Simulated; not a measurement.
FeB2:

```
Fe B
1.0
     3.04500    0.00000    0.00000
    -1.52250    2.63705    0.00000
     0.00000    0.00000    3.03500
Fe B
1 2
Direct
  0.00000 0.00000 0.00000
  0.66667 0.33333 0.50000
  0.33333 0.66667 0.50000
```

Alike in all runs: program unnamed; functional PBE; potentials or basis built-in PAW; cutoff 420 eV (not typed: the program's choice for these potentials); k mesh 8 × 8 × 7; occupations fermi-dirac, width 0.05 eV.

Problem. Only the start or the spin constraint differs. Which run ends lowest in energy?
A. collinear spin, program default start; fixed moment 0
B. collinear spin, ferromagnetic start of up to 3.8 μB; fixed moment 3.8
C. collinear spin, ferromagnetic start of up to 1.5 μB; fixed moment 1.5
D. collinear spin, ferromagnetic start of up to 3 μB; fixed moment 3
E. collinear spin, ferromagnetic start of up to 2.2 μB; fixed moment 2.2
F. collinear spin, ferromagnetic start of up to 0.8 μB; fixed moment 0.8

Solution. E.

| start | free energy over the lowest (meV/atom) | net moment (μB) | site or absolute moments (μB) | gap |
| --- | --- | --- | --- | --- |
| collinear spin, ferromagnetic start of up to 6 μB; fixed moment 6 | 2183.5 | 6.00 | Fe +4.00; B +0.40 | - |
| collinear spin, ferromagnetic start of up to 3.8 μB; fixed moment 3.8 | 180.8 | 3.80 | Fe +3.20; B +0.14 | - |
| collinear spin, ferromagnetic start of up to 3 μB; fixed moment 3 | 22.2 | 3.00 | Fe +2.67; B +0.09 | - |
| collinear spin, ferromagnetic start of up to 2.2 μB; fixed moment 2.2 | 0.0 | 2.20 | Fe +2.05; B +0.05 | - |
| collinear spin, ferromagnetic start of up to 0.8 μB; fixed moment 0.8 | 22.2 | 0.80 | Fe +0.81; B -0.01 | - |
| collinear spin, ferromagnetic start of up to 1.5 μB; fixed moment 1.5 | 9.5 | 1.50 | Fe +1.45; B +0.01 | - |
| collinear spin, program default start; fixed moment 0 | 42.6 | 0.00 | - | - |
| collinear spin, ferromagnetic start of up to 4.5 μB; fixed moment 4.5 | 565.4 | 4.50 | Fe +3.53; B +0.21 | - |

All polarised runs hold their moment fixed, so the table maps the energy against it. A still lower state may exist.

Caveats: the cell is far from rest, so the order of the states can change on relaxing; the total moment is fixed, so each spin has its own Fermi level; a cell with one magnetic atom can't hold antiferromagnetic order, which such compounds often take (some runs).

Cost: 8 timed runs behind this (PBE single point; inputs of 3 atoms) needed 0.64 to 1.9 s of wall time each (median 1.4 s), on 2 threads of Arm Neoverse V2. Launch command: `dft run input.yaml --threads 2 --pin off --max-ram 5632MiB --backend cpu --events-out ev --progress --plain --runs-dir out`. The hosts were shared, and the program was a development build.
